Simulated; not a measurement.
# H₆O₄SiSn: single points with varied inputs, part 2 of 2

Gaussian basis; the settings change from run to run. Earlier steps stand in the parts before.

### Step 6. BLYP/def2-SVP

Options: unrestricted orbitals, coordinates scaled by 1.25, a point charge of 0.50 e beside it.

in.yaml

```yaml
crystal:
  periodic: [false, false, false]
  atoms:
    - {symbol: O, position_ang: [-2.374502, -1.127961, -0.922693]}
    - {symbol: Si, position_ang: [-1.135561, -0.229637, 0.430470]}
    - {symbol: O, position_ang: [0.029540, -1.719446, 1.219814]}
    - {symbol: O, position_ang: [-2.367869, 0.687107, 1.783037]}
    - {symbol: O, position_ang: [0.157156, 1.116431, -0.327411]}
    - {symbol: Sn, position_ang: [2.484486, 0.765032, -1.071773]}
    - {symbol: H, position_ang: [-3.391965, -0.547193, -1.170615]}
    - {symbol: H, position_ang: [-0.512482, -2.758489, 1.465279]}
    - {symbol: H, position_ang: [-1.885650, 1.589728, 2.404678]}
    - {symbol: H, position_ang: [2.888598, 2.519304, -2.207048]}
    - {symbol: H, position_ang: [2.529787, -1.005961, -2.248348]}
    - {symbol: H, position_ang: [3.674713, 0.642085, 0.686858]}
basis:
  gaussian: {orbitals: def2-SVP, point_charges: [{charge: 0.50, position_ang: [8.514, -0.565, 0.151]}]}
magnetization: {spin_polarized: true, initial_magnetization: 0}
hamiltonian: {xc: {name: BLYP}}
output: {forces: true}
```

On the command line:

```bash
$ dft run in.yaml --threads 4 --pin off --events-out ev --progress --plain --max-ram 11315MiB
```

Standard output:

```text
Functional definition: BLYP
  name "BLYP"
  cite "Becke, Phys. Rev. A 38, 3098 (1988) doi:10.1103/PhysRevA.38.3098"
  cite "Lee, Yang & Parr, Phys. Rev. B 37, 785 (1988) doi:10.1103/PhysRevB.37.785"
  parameter beta = 0.0042
  parameter a = 0.04918
  parameter b = 0.132
  parameter c = 0.2533
  parameter d = 0.349
  exchange = b88_x(beta = beta)
  correlation = lyp_c(a = a, b = b, c = c, d = d)
1407 factors; their error is unknown
mean field evaluation 1: about -21953.5660 eV, gradient 7.8e1 eV
mean field evaluation 2: about -21531.6466 eV, gradient 2.1e2 eV
mean field evaluation 4: about -21974.5219 eV, gradient 2.5e1 eV
mean field evaluation 8: about -21977.4457 eV, gradient 1.2e1 eV
mean field evaluation 16: about -21978.0332 eV, gradient 4.8e-2 eV
mean field evaluation 32: about -21972.9907 eV, gradient 1.7e1 eV
mean field -21977.97790697 eV, -807.6757908728 hartree, gradient 8.9e-6 eV, S^2 0.000000; 4 other end points of the search recorded, 0 dependent functions left out
the calculation of the forces begins
reference -21977.97840403 eV, -807.6758091393 hartree; 37, 37 occupied and 93, 93 virtual orbitals, 1407 factors
Total energy: -21977.97840403 eV, -807.6758091393 hartree
Atom 0 at    -2.374502    -1.127961    -0.922693 Å, force    -1.516044     3.563973     1.436649 eV/Å
Atom 1 at    -1.135561    -0.229637     0.430470 Å, force     0.118604     0.015504    -0.012463 eV/Å
Atom 2 at     0.029540    -1.719446     1.219814 Å, force    -3.758932    -1.222489    -0.488545 eV/Å
Atom 3 at    -2.367869     0.687107     1.783037 Å, force     3.755449     1.725021    -0.087346 eV/Å
Atom 4 at     0.157156     1.116431    -0.327411 Å, force    -0.500231    -2.871994     0.857562 eV/Å
Atom 5 at     2.484486     0.765032    -1.071773 Å, force    -1.244364    -0.084980     0.357694 eV/Å
Atom 6 at    -3.391965    -0.547193    -1.170615 Å, force     4.345255    -1.954474     1.411571 eV/Å
Atom 7 at    -0.512482    -2.758489     1.465279 Å, force     1.712402     4.515679    -1.219441 eV/Å
Atom 8 at    -1.885650     1.589728     2.404678 Å, force    -1.480168    -3.799061    -2.842788 eV/Å
Atom 9 at     2.888598     2.519304    -2.207048 Å, force    -0.413328    -1.756949     1.166680 eV/Å
Atom 10 at     2.529787    -1.005961    -2.248348 Å, force     0.047012     1.751634     1.148782 eV/Å
Atom 11 at     3.674713     0.642085     0.686858 Å, force    -1.072662     0.123394    -1.738920 eV/Å
Dipole moment:     0.181548     0.140158    -0.089603 e Å
```

It took 4.4 s on 4 threads of Arm Neoverse V1, shared host; peak memory 0.52 GiB.

Largest force 4.981 eV/Å, dipole 1.18 D, ⟨S²⟩ 0.000.

### Step 7. B97M-V/def2-mTZVP

in.yaml

```yaml
crystal:
  periodic: [false, false, false]
  atoms:
    - {symbol: O, position_ang: [-1.899602, -0.902369, -0.738154]}
    - {symbol: Si, position_ang: [-0.908449, -0.183710, 0.344376]}
    - {symbol: O, position_ang: [0.023632, -1.375557, 0.975851]}
    - {symbol: O, position_ang: [-1.894296, 0.549686, 1.426430]}
    - {symbol: O, position_ang: [0.125725, 0.893145, -0.261929]}
    - {symbol: Sn, position_ang: [1.987588, 0.612025, -0.857419]}
    - {symbol: H, position_ang: [-2.713572, -0.437755, -0.936492]}
    - {symbol: H, position_ang: [-0.409986, -2.206791, 1.172224]}
    - {symbol: H, position_ang: [-1.508520, 1.271783, 1.923743]}
    - {symbol: H, position_ang: [2.310879, 2.015443, -1.765638]}
    - {symbol: H, position_ang: [2.023830, -0.804769, -1.798679]}
    - {symbol: H, position_ang: [2.939770, 0.513668, 0.549486]}
basis:
  gaussian: {orbitals: def2-mTZVP}
hamiltonian: {xc: {name: B97M-V}}
output: {forces: true}
```

Same command.

Standard output:

```text
Functional definition: B97M-V
  name "B97M-V"
  cite "Mardirossian & Head-Gordon, J. Chem. Phys. 142, 074111 (2015) doi:10.1063/1.4907719"
  cite "Becke, J. Chem. Phys. 107, 8554 (1997) doi:10.1063/1.475007"
  cite "Vydrov & Van Voorhis, J. Chem. Phys. 133, 244103 (2010) doi:10.1063/1.3521275"
  # Of w^i u^j: cxij and so on, Table III.
  parameter cx00 = 1.000
  parameter cx01 = 1.308
  parameter cx02 = 1.901
  parameter cx10 = 0.416
  parameter cx11 = 3.070
  parameter css00 = 1.000
  parameter css02 = -1.855
  parameter css10 = -5.668
  parameter css32 = -20.497
  parameter css42 = -20.364
  parameter cos00 = 1.000
  parameter cos01 = 1.573
  parameter cos03 = -6.298
  parameter cos10 = 2.535
  parameter cos32 = -6.427
  parameter b = 6.0
  parameter c = 0.01
  gx(w, u) = cx00 + cx01*u + cx02*u^2 + (cx10 + cx11*u)*w
  gss(w, u) = css00 + css02*u^2 + css10*w + (css32*w^3 + css42*w^4)*u^2
  gos(w, u) = cos00 + cos01*u + cos03*u^3 + cos10*w + cos32*w^3*u^2
  exchange = spin_sum(e_x_unif_s*gx(b97_w, b97_u_x))
  correlation = spin_sum(e_c_pw_mod_same_spin*gss(b97_w, b97_u_same))
      + integral(e_c_pw_mod_opposite_spin*gos(b97_w_opposite, b97_u_opposite)) + vv10(b, c)
1463 factors; their error is unknown
mean field evaluation 1: about -21981.1197 eV, gradient 1.1e2 eV
mean field evaluation 2: about -21921.7785 eV, gradient 2.0e2 eV
mean field evaluation 4: about -21998.6841 eV, gradient 2.1e1 eV
mean field evaluation 8: about -21999.4272 eV, gradient 1.7e-1 eV
mean field evaluation 16: about -21999.4067 eV, gradient 3.7e-4 eV
mean field -21999.40670797 eV, -808.4632847845 hartree, gradient 2.1e-5 eV, S^2 0.000000; 0 other end points of the search recorded, 0 dependent functions left out
the calculation of the forces begins
reference -21999.40679132 eV, -808.4632878475 hartree; 37, 37 occupied and 135, 135 virtual orbitals, 1463 factors
Total energy: -21999.40679132 eV, -808.4632878475 hartree
Atom 0 at    -1.899602    -0.902369    -0.738154 Å, force     0.000433    -0.120685    -0.039547 eV/Å
Atom 1 at    -0.908449    -0.183710     0.344376 Å, force    -0.062496     0.066810     0.018689 eV/Å
Atom 2 at     0.023632    -1.375557     0.975851 Å, force     0.175395     0.007948    -0.022655 eV/Å
Atom 3 at    -1.894296     0.549686     1.426430 Å, force    -0.142401    -0.012775     0.017391 eV/Å
Atom 4 at     0.125725     0.893145    -0.261929 Å, force    -0.132238     0.070749     0.056402 eV/Å
Atom 5 at     1.987588     0.612025    -0.857419 Å, force    -0.004113    -0.021913     0.010625 eV/Å
Atom 6 at    -2.713572    -0.437755    -0.936492 Å, force    -0.067008     0.047239    -0.004202 eV/Å
Atom 7 at    -0.409986    -2.206791     1.172224 Å, force    -0.054686    -0.070903     0.006246 eV/Å
Atom 8 at    -1.508520     1.271783     1.923743 Å, force     0.043619     0.063271     0.031457 eV/Å
Atom 9 at     2.310879     2.015443    -1.765638 Å, force     0.055105     0.182777    -0.120948 eV/Å
Atom 10 at     2.023830    -0.804769    -1.798679 Å, force     0.031824    -0.197540    -0.138461 eV/Å
Atom 11 at     2.939770     0.513668     0.549486 Å, force     0.156565    -0.014978     0.185003 eV/Å
Dipole moment:     0.158117     0.090250     0.006374 e Å
```

It took 12 s on 4 threads of Arm Neoverse V1, shared host; peak memory 0.52 GiB.

Largest force 0.243 eV/Å, dipole 0.88 D.

### Step 8. SPW92/def2-TZVPD

This run has coordinates scaled by 0.92, density fitting with def2-universal-jkfit.

in.yaml

```yaml
crystal:
  periodic: [false, false, false]
  atoms:
    - {symbol: O, position_ang: [-1.747634, -0.830179, -0.679102]}
    - {symbol: Si, position_ang: [-0.835773, -0.169013, 0.316826]}
    - {symbol: O, position_ang: [0.021741, -1.265512, 0.897783]}
    - {symbol: O, position_ang: [-1.742752, 0.505711, 1.312315]}
    - {symbol: O, position_ang: [0.115667, 0.821693, -0.240974]}
    - {symbol: Sn, position_ang: [1.828581, 0.563063, -0.788825]}
    - {symbol: H, position_ang: [-2.496486, -0.402734, -0.861572]}
    - {symbol: H, position_ang: [-0.377187, -2.030248, 1.078446]}
    - {symbol: H, position_ang: [-1.387838, 1.170040, 1.769843]}
    - {symbol: H, position_ang: [2.126008, 1.854208, -1.624387]}
    - {symbol: H, position_ang: [1.861923, -0.740387, -1.654784]}
    - {symbol: H, position_ang: [2.704589, 0.472575, 0.505527]}
basis:
  gaussian: {orbitals: def2-TZVPD, fitting: {mean_field: def2-universal-jkfit}}
hamiltonian: {xc: {name: SPW92}}
```

Same command.

Standard output:

```text
Functional definition: SPW92
  name "SPW92"
  cite "Dirac, Proc. Camb. Phil. Soc. 26, 376 (1930) doi:10.1017/S0305004100016108"
  cite "Slater, Phys. Rev. 81, 385 (1951) doi:10.1103/PhysRev.81.385"
  cite "Perdew & Wang, Phys. Rev. B 45, 13244 (1992) doi:10.1103/PhysRevB.45.13244"
  exchange = slater_x
  correlation = pw_c
762 factors; integrals over basis functions are off by at most 8.8e-1 eV
mean field evaluation 1: about -21878.0965 eV, gradient 1.3e2 eV
mean field evaluation 2: about -21724.6475 eV, gradient 2.9e2 eV
mean field evaluation 4: about -21900.3613 eV, gradient 3.4e1 eV
mean field evaluation 8: about -21902.1703 eV, gradient 3.6e-1 eV
mean field evaluation 16: about -21902.1735 eV, gradient 9.4e-5 eV
mean field -21902.17348637 eV, -804.8900297979 hartree, gradient 3.3e-5 eV, S^2 0.000000; 0 other end points of the search recorded, 0 dependent functions left out
reference -21902.17355667 eV, -804.8900323813 hartree; 37, 37 occupied and 276, 276 virtual orbitals, 762 factors
Total energy: -21902.17355667 eV, -804.8900323813 hartree
```

Run time: 2.4 s. Hardware: 4 threads of Arm Neoverse V1, shared host; peak memory 0.56 GiB.

### Step 9. All runs side by side

```csv
level,charge,multiplicity,geometry,functions,energy (eV),time
LC-wPBE/x2c-TZVPPall,0,1,relaxed,310,-184251.734,8.5 s
B97/STO-3G,0,1,"shaken, point charge",62,-178277.697,2.9 s
MP2/x2c-TZVPPall,0,1,relaxed,310,-184177.449,1.8 min
RPA/def2-TZVP,0,1,relaxed,247,-21964.005,7.5 s
BLYP/def2-SVP,0,1,"scaled, point charge",130,-21977.978,4.4 s
B97M-V/def2-mTZVP,0,1,relaxed,172,-21999.407,12 s
SPW92/def2-TZVPD,0,1,scaled,313,-21902.174,2.4 s
```

### Step 10. What came out

The summary covers parts 1 to 2.

```
                                         quantity                      value
                                             runs                          7
                                         quickest    SPW92/def2-TZVPD, 2.4 s
                                          slowest  MP2/x2c-TZVPPall, 1.8 min
spread of total energies, same state and geometry                162287.7 eV
                  dipole, same state and geometry             0.88 to 1.02 D
```

**Reading.** Run time spans a factor of 45, from SPW92/def2-TZVPD to MP2/x2c-TZVPPall. The jobs differ in tasks and options as well as level. Total energies at one charge and spin differ by 162288 eV between levels, so only differences within one level mean anything. Some of these runs are scalar-relativistic and others not, which shifts the totals of all-electron atoms past neon by several eV an atom and more; core potentials, where a basis has them, take the core out of the total altogether. At the PBE0-D4/def2-TZVP geometry and in the same state, the sound runs without point charges leave forces up to 0.35 eV/Å (MP2/x2c-TZVPPall). At that geometry and state the dipole changes by 16 % between the lowest and highest value.
